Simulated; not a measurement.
Al2Pd under changes of volume

One of the cells (17.107 Å³/atom); the others are scaled copies at fixed shape and fractional positions:

```
CELL_PARAMETERS angstrom
0.00000 2.94954 2.94954
2.94954 0.00000 2.94954
2.94954 2.94954 0.00000
ATOMIC_POSITIONS crystal
Pd 0.00000 0.00000 0.00000
Al 0.75000 0.75000 0.75000
Al 0.25000 0.25000 0.25000
```

The cell comes from a database or a generator and needn't be the stable form of this composition.

```yaml
Program: an electronic-structure code
Functional: LDA
Potentials_or_basis: built-in PAW
Cutoff: "420 eV (not typed: the program's choice for these potentials)"
k_mesh: 8 × 8 × 8
Occupations: fermi-dirac, width 0.05 eV
Spin: no spin polarisation
```

```tsv
volume (Å³/atom)	energy over the lowest point (meV/atom)	pressure (GPa)
16.080	5.79	4.2
16.423	0.00	1.3
16.765	0.07	-1.3
17.107	?	?
17.449	15.44	-5.7
17.791	29.67	-7.6
18.133	47.63	-9.2
```

**Question.** What does the run at 17.107 Å³/atom give?

**Answer.** Energy over the lowest point 5.42 meV/atom; pressure -3.6 GPa.

Worked out: A Birch-Murnaghan fit of order 3 (a polynomial in V^(-2/3)) to the other rows has its minimum at 16.59 Å³/atom with B0 = V·E''(V) = 126 GPa and B' = 4.4. It gives 5.42 meV/atom at 17.107 Å³/atom, against the run's 5.42, and -dE/dV = -3.6 GPa, against -3.6.

Energies are extrapolated to zero smearing.

Caveats: the PAW data sets come from PBE, with cores solved anew for the run's functional, which leaves a small shift of forces and pressure.

Run times: 7 timed runs behind this (LDA single point; inputs of 3 atoms) took 0.65 to 0.83 s of wall time each (median 0.67 s), on 2 threads of Intel Xeon Platinum 8488C (Sapphire Rapids). Launch command: `dft run input.yaml --threads 2 --pin off --max-ram 5632MiB --backend cpu --events-out ev --progress --plain --runs-dir out`. The hosts were shared, and the program was a development build.
